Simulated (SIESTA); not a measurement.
The system is YCuF5.

```xyz
7
Lattice="-2.1161 3.4755 4.0333 2.1161 -3.4755 4.0333 2.1161 3.4755 -4.0333" Properties=species:S:1:pos:R:3 pbc="T T T"
Y     0.0000    0.0000    4.0333
Cu    0.0000    0.0000    0.0000
F     0.0000    3.4755    0.0000
F     0.0000    0.0000    6.2463
F     0.0000    0.0000    1.8203
F     2.1161    1.2991    0.0000
F     0.0000    2.1764    4.0333
```

The cell comes from a database or a generator and needn't be the stable form of this composition.

```yaml
Program: SIESTA 5.4.2
Task: single point
Functional: PBEsol
Potentials_or_basis: PseudoDojo 0.4 standard (PBEsol files)
Basis: DZP (energy shift 0.003 Ry; two zetas on semicore shells)
Grid_cutoff: 800 Ry
Energy_shift: 0.003 Ry
k_mesh: 7 × 7 × 7
Occupations: fermi-dirac, width 0.05 eV
Spin: no spin polarisation
```

On this cell: pressure -1.6 GPa; largest force 0.165 eV/Å; band gap on the k mesh none (metal or under the smearing width).

The same run follows on a disturbed copy (atoms moved at random, drawn with an rms of 0.05 Å):

```
CELL_PARAMETERS angstrom
-2.11615 3.47550 4.03327
2.11615 -3.47550 4.03327
2.11615 3.47550 -4.03327
ATOMIC_POSITIONS crystal
Y 0.50486 0.50582 0.00272
Cu 0.99872 0.01205 0.99794
F 0.49190 0.99132 0.49282
F 0.78406 0.77139 0.00490
F 0.22822 0.21313 0.98652
F 0.19287 0.51042 0.69786
F 0.81105 0.50652 0.31686
```

Q: What does the disturbed cell give?

A: The energy (extrapolated to zero smearing) moves by +8.2 meV/atom; pressure -1.2 GPa; largest force 1.101 eV/Å; band gap on the k mesh none (metal or under the smearing width).

Forces in eV/Å, atoms in the order of the input:
```
Y   -0.391 -0.271 -0.041
Cu  -0.089  0.237 -1.071
F    0.436  0.054 -0.018
F    0.074 -0.123  0.618
F    0.083 -0.053  0.449
F   -0.055 -0.354  0.048
F   -0.058  0.512  0.016
```

Stress tensor (GPa, compression positive):
```
-1.65  0.04 -0.10
 0.04 -0.70  0.05
-0.10  0.05 -1.32
```

Caveats: short orbitals over semicore shells can move pressures by several GPa; the basis of atomic orbitals isn't converged, which shifts pressures, moduli and gaps; an odd number of electrons without spin polarisation forces a metal; a magnetic or distorted state may lie lower; the run has no spin polarisation; semilocal functionals often make such compounds metallic where correlation or magnetic order opens a gap, which also shifts bond lengths.

Of two timed runs behind this (PBEsol single point; inputs of 7 atoms), the shorter took 2.9 min of wall time and the longer 3 min, on one thread of Arm Neoverse V2. Launch command: `siesta < YCuF5.fdf > YCuF5.out 2>&1`. The hosts were shared with other jobs.
